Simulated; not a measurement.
**CH4ClFO2SW: single points with varied inputs**

Aim: run CH4ClFO2SW under a spread of inputs, and see what each costs and gives.

Program: an electronic-structure code, Gaussian basis. Level of theory: the settings change from run to run. These are calculated values, not measurements.

## Step 1: The molecule

The geometry comes from an earlier relaxation with PBE0-D4 in a triple-zeta def2 set; it is a stationary point, not always the lowest conformer. W takes a core potential in def2 sets; no spin-orbit term is included.

SMILES `C[O][W]([OH])([F])(=[S])[Cl]`, 11 atoms, charge 0, spin multiplicity 1.

Atoms are counted from 1 here; the program's logs count them from 0.

Bond lengths: C1–O2 1.399 Å, C1–H8 1.094 Å, C1–H9 1.094 Å, C1–H10 1.091 Å, O2–W3 1.837 Å, W3–O4 1.905 Å, W3–F5 1.880 Å, W3–S6 2.111 Å, W3–Cl7 2.300 Å, O4–H11 0.963 Å. Angles: O2–C1–H8 109.4°, O2–C1–H9 109.5°, O2–C1–H10 108.8°, H8–C1–H9 109.7°, H8–C1–H10 109.9°, H9–C1–H10 109.6°, C1–O2–W3 139.0°, O2–W3–O4 84.7°, O2–W3–F5 155.0°, O2–W3–S6 102.8°, O2–W3–Cl7 90.5°, O4–W3–F5 82.1°, O4–W3–S6 111.7°, O4–W3–Cl7 138.0°, F5–W3–S6 101.7°, F5–W3–Cl7 85.4°, S6–W3–Cl7 110.0°, W3–O4–H11 115.2°.

## Step 2: wB97X-V/def2-SVPD

Contents of in.yaml:

```yaml
crystal:
  periodic: [false, false, false]
  atoms:
    - {symbol: C, position_ang: [1.091222, -1.543957, 0.081058]}
    - {symbol: O, position_ang: [0.612576, -0.364640, 0.662722]}
    - {symbol: W, position_ang: [-0.386730, 1.104719, 0.196920]}
    - {symbol: O, position_ang: [-1.711069, -0.172281, -0.295900]}
    - {symbol: F, position_ang: [-1.371621, 2.192188, -0.978242]}
    - {symbol: S, position_ang: [-0.813562, 1.992890, 2.064233]}
    - {symbol: Cl, position_ang: [1.467883, 2.092535, -0.738206]}
    - {symbol: H, position_ang: [0.273365, -2.048957, -0.441629]}
    - {symbol: H, position_ang: [1.889125, -1.304153, -0.628423]}
    - {symbol: H, position_ang: [1.483578, -2.190134, 0.867634]}
    - {symbol: H, position_ang: [-2.469367, 0.184691, -0.769567]}
basis:
  gaussian: {orbitals: def2-SVPD}
hamiltonian: {xc: {name: wB97X-V}}
output: {forces: true}
```

Run with:

```sh
$ dft run in.yaml --threads 2 --pin off --events-out ev --progress --plain --max-ram 32768MiB --backend cpu
```

The program printed (excerpt; [...] marks lines left out):

```text
Functional definition: wB97X-V
  name "wB97X-V"
  cite "Mardirossian & Head-Gordon, Phys. Chem. Chem. Phys. 16, 9904 (2014) doi:10.1039/C3CP54374A"
  cite "Becke, J. Chem. Phys. 107, 8554 (1997) doi:10.1063/1.475007"
  cite "Vydrov & Van Voorhis, J. Chem. Phys. 133, 244103 (2010) doi:10.1063/1.3521275"
[...]
      + integral(e_c_pw_opposite_spin*poly(b97_u_opposite, cos0, cos1)) + vv10(b, c)
1862 factors; their error is unknown
633 factors; integrals over basis functions are off by at most 2.4e-5 eV
[...]
mean field -33082.79137219 eV, -1215.7701586065 hartree, gradient 4.3e-5 eV, S^2 0.000000; 0 other end points of the search recorded, 0 dependent functions left out
[...]
reference -33082.79136929 eV, -1215.7701585002 hartree; 41, 41 occupied and 169, 169 virtual orbitals, 1862 factors
Total energy: -33082.79136929 eV, -1215.7701585002 hartree
Atom 0 at     1.091222    -1.543957     0.081058 Å, force     0.075473    -0.145603    -0.040723 eV/Å
Atom 1 at     0.612576    -0.364640     0.662722 Å, force    -0.028669     0.203029     0.136545 eV/Å
Atom 2 at    -0.386730     1.104719     0.196920 Å, force    -0.040726     0.010522     0.779823 eV/Å
Atom 3 at    -1.711069    -0.172281    -0.295900 Å, force    -0.026590    -0.115955    -0.018977 eV/Å
Atom 4 at    -1.371621     2.192188    -0.978242 Å, force    -0.207056     0.223821    -0.295610 eV/Å
Atom 5 at    -0.813562     1.992890     2.064233 Å, force     0.042194    -0.107689    -0.208390 eV/Å
Atom 6 at     1.467883     2.092535    -0.738206 Å, force     0.292671     0.144716    -0.171496 eV/Å
Atom 7 at     0.273365    -2.048957    -0.441629 Å, force    -0.230015    -0.113764    -0.125965 eV/Å
Atom 8 at     1.889125    -1.304153    -0.628423 Å, force     0.200757     0.084818    -0.175196 eV/Å
Atom 9 at     1.483578    -2.190134     0.867634 Å, force     0.099264    -0.172187     0.209184 eV/Å
Atom 10 at    -2.469367     0.184691    -0.769567 Å, force    -0.177302    -0.011707    -0.089196 eV/Å
Dipole moment:     0.026051    -0.677153    -0.109989 e Å
```

It took 25 s on 2 threads of AMD EPYC 7R13, shared host; peak memory 1.1 GiB.

Largest force 0.781 eV/Å, dipole 3.30 D.

## Step 3: revPBE0/ANO-RCC-VTZP

Set apart from the defaults: atoms shaken by 0.03 Å, high accuracy.

Contents of in.yaml:

```yaml
crystal:
  periodic: [false, false, false]
  atoms:
    - {symbol: C, position_ang: [1.140958, -1.544555, 0.079705]}
    - {symbol: O, position_ang: [0.584291, -0.358963, 0.682557]}
    - {symbol: W, position_ang: [-0.435995, 1.098122, 0.277495]}
    - {symbol: O, position_ang: [-1.666732, -0.147974, -0.335567]}
    - {symbol: F, position_ang: [-1.412286, 2.242935, -0.924812]}
    - {symbol: S, position_ang: [-0.795308, 2.009756, 2.038375]}
    - {symbol: Cl, position_ang: [1.443264, 2.035578, -0.784294]}
    - {symbol: H, position_ang: [0.254353, -2.019025, -0.465651]}
    - {symbol: H, position_ang: [1.846393, -1.285156, -0.582010]}
    - {symbol: H, position_ang: [1.426161, -2.175542, 0.853074]}
    - {symbol: H, position_ang: [-2.506310, 0.160099, -0.763749]}
basis:
  gaussian: {orbitals: ANO-RCC-VTZP}
hamiltonian: {xc: {name: revPBE0}}
accuracy: high
```

Run with:

```sh
$ dft run in.yaml --threads 2 --pin off --events-out ev --progress --plain --max-ram 32768MiB --backend cuda --devices 0, --max-vram 18GiB
```

The program printed (excerpt; [...] marks lines left out):

```text
Functional definition: revPBE0
  name "revPBE0"
  cite "Zhang & Yang, Phys. Rev. Lett. 80, 890 (1998) doi:10.1103/PhysRevLett.80.890"
  cite "Adamo & Barone, J. Chem. Phys. 110, 6158 (1999) doi:10.1063/1.478522"
  cite "Perdew, Burke & Ernzerhof, Phys. Rev. Lett. 77, 3865 (1996) doi:10.1103/PhysRevLett.77.3865"
[...]
6658 factors; integrals over basis functions are off by at most 5.8e-9 eV
[...]
mean field -470691.21913714 eV, -17297.5832573225 hartree, gradient 3.5e-8 eV, S^2 0.000000; 0 other end points of the search recorded, 0 dependent functions left out
reference -470691.21914544 eV, -17297.5832576276 hartree; 71, 71 occupied and 277, 277 virtual orbitals, 6658 factors
Total energy: -470691.21914544 eV, -17297.5832576276 hartree
Relativity: scalar
```

Wall time 3.1 min (1 × H100 (card shared with other runs) with 2 threads of AMD EPYC 7R13, shared host); peak host memory 2.4 GiB.

## Step 4: rPW86-PBE/def2-TZVPD

This run has atoms shaken by 0.08 Å, finite nuclei.

Contents of in.yaml:

```yaml
crystal:
  periodic: [false, false, false]
  atoms:
    - {symbol: C, position_ang: [1.167400, -1.487544, 0.209429]}
    - {symbol: O, position_ang: [0.593582, -0.445577, 0.677793]}
    - {symbol: W, position_ang: [-0.394060, 1.086298, 0.209296]}
    - {symbol: O, position_ang: [-1.631790, -0.202587, -0.221373]}
    - {symbol: F, position_ang: [-1.296073, 2.190188, -0.823045]}
    - {symbol: S, position_ang: [-0.882237, 2.031332, 1.985629]}
    - {symbol: Cl, position_ang: [1.360635, 2.125697, -0.734671]}
    - {symbol: H, position_ang: [0.321804, -1.910401, -0.585627]}
    - {symbol: H, position_ang: [1.937816, -1.312201, -0.657562]}
    - {symbol: H, position_ang: [1.520156, -2.305098, 0.980708]}
    - {symbol: H, position_ang: [-2.514077, 0.286422, -0.685196]}
basis:
  gaussian: {orbitals: def2-TZVPD, nuclear_model: gaussian}
hamiltonian: {xc: {name: rPW86-PBE}}
```

The command is unchanged.

The program printed:

```text
Functional definition: rPW86-PBE
  name "rPW86-PBE"
  cite "Murray, Lee & Langreth, J. Chem. Theory Comput. 5, 2754 (2009) doi:10.1021/ct900365q"
  cite "Perdew, Burke & Ernzerhof, Phys. Rev. Lett. 77, 3865 (1996) doi:10.1103/PhysRevLett.77.3865"
  parent pbe
  exchange = rpw86_x
  correlation = pbe_c
1862 factors; their error is unknown
mean field evaluation 1: about -33124.7018 eV, gradient 1.1e2 eV
mean field evaluation 2: about -32830.6889 eV, gradient 3.5e2 eV
mean field evaluation 4: about -33140.1451 eV, gradient 4.9e1 eV
mean field evaluation 8: about -33144.1073 eV, gradient 2.9e0 eV
mean field evaluation 16: about -33144.0998 eV, gradient 8.3e-2 eV
mean field -33144.09979225 eV, -1218.0232014874 hartree, gradient 2.5e-5 eV, S^2 0.000000; 0 other end points of the search recorded, 0 dependent functions left out
reference -33144.09997182 eV, -1218.0232080866 hartree; 41, 41 occupied and 287, 287 virtual orbitals, 1862 factors
Total energy: -33144.09997182 eV, -1218.0232080866 hartree
```

Wall time 9.5 s (1 × H100 (card shared with other runs) with 2 threads of AMD EPYC 7R13, shared host); peak host memory 0.9 GiB.

## Step 5: RPBE/def2-SVPD

Set apart from the defaults: multiplicity 3, a grid of angular degree 47.

Contents of in.yaml:

```yaml
crystal:
  periodic: [false, false, false]
  atoms:
    - {symbol: C, position_ang: [1.091222, -1.543957, 0.081058]}
    - {symbol: O, position_ang: [0.612576, -0.364640, 0.662722]}
    - {symbol: W, position_ang: [-0.386730, 1.104719, 0.196920]}
    - {symbol: O, position_ang: [-1.711069, -0.172281, -0.295900]}
    - {symbol: F, position_ang: [-1.371621, 2.192188, -0.978242]}
    - {symbol: S, position_ang: [-0.813562, 1.992890, 2.064233]}
    - {symbol: Cl, position_ang: [1.467883, 2.092535, -0.738206]}
    - {symbol: H, position_ang: [0.273365, -2.048957, -0.441629]}
    - {symbol: H, position_ang: [1.889125, -1.304153, -0.628423]}
    - {symbol: H, position_ang: [1.483578, -2.190134, 0.867634]}
    - {symbol: H, position_ang: [-2.469367, 0.184691, -0.769567]}
basis:
  gaussian: {orbitals: def2-SVPD, final_grid: {core_spheres: 20, valence_spheres: 16, degree: 47}}
magnetization: {spin_polarized: true, initial_magnetization: 2}
hamiltonian: {xc: {name: RPBE}}
output: {forces: true}
```

Run with:

```sh
$ dft run in.yaml --threads 2 --pin off --events-out ev --progress --plain --max-ram 32768MiB --backend cpu
```

The program printed (excerpt; [...] marks lines left out):

```text
Functional definition: RPBE
  name "RPBE"
  cite "Hammer, Hansen & Nørskov, Phys. Rev. B 59, 7413 (1999) doi:10.1103/PhysRevB.59.7413"
  cite "Perdew, Burke & Ernzerhof, Phys. Rev. Lett. 77, 3865 (1996) doi:10.1103/PhysRevLett.77.3865"
[...]
1842 factors; their error is unknown
[...]
mean field -33086.67868072 eV, -1215.9130145600 hartree, gradient 9.3e-6 eV, S^2 2.005105; 10 other end points of the search recorded, 0 dependent functions left out
[...]
reference -33086.67873845 eV, -1215.9130166818 hartree; 42, 40 occupied and 168, 170 virtual orbitals, 1842 factors
Total energy: -33086.67873845 eV, -1215.9130166818 hartree
Atom 0 at     1.091222    -1.543957     0.081058 Å, force    -0.388300     0.173636     0.166361 eV/Å
Atom 1 at     0.612576    -0.364640     0.662722 Å, force     2.177554    -2.690798     0.684739 eV/Å
Atom 2 at    -0.386730     1.104719     0.196920 Å, force    -0.975005     1.104788    -2.063404 eV/Å
Atom 3 at    -1.711069    -0.172281    -0.295900 Å, force    -0.114520    -1.246382    -0.014165 eV/Å
Atom 4 at    -1.371621     2.192188    -0.978242 Å, force    -1.031328     1.135860    -1.337783 eV/Å
Atom 5 at    -0.813562     1.992890     2.064233 Å, force    -0.684850     1.482996     3.562324 eV/Å
Atom 6 at     1.467883     2.092535    -0.738206 Å, force     1.120681     0.396740    -0.552108 eV/Å
Atom 7 at     0.273365    -2.048957    -0.441629 Å, force    -0.372925    -0.367412    -0.210293 eV/Å
Atom 8 at     1.889125    -1.304153    -0.628423 Å, force     0.541984     0.084802    -0.292682 eV/Å
Atom 9 at     1.483578    -2.190134     0.867634 Å, force     0.294686    -0.387822     0.440165 eV/Å
Atom 10 at    -2.469367     0.184691    -0.769567 Å, force    -0.567977     0.313591    -0.383154 eV/Å
Dipole moment:     0.048147    -0.631735     0.174399 e Å
```

Wall time 79 s (2 threads of AMD EPYC 7R13, shared host); peak memory 1 GiB.

Largest force 3.919 eV/Å, dipole 3.16 D, ⟨S²⟩ 2.005.

(Continued in part 2 of 2.)
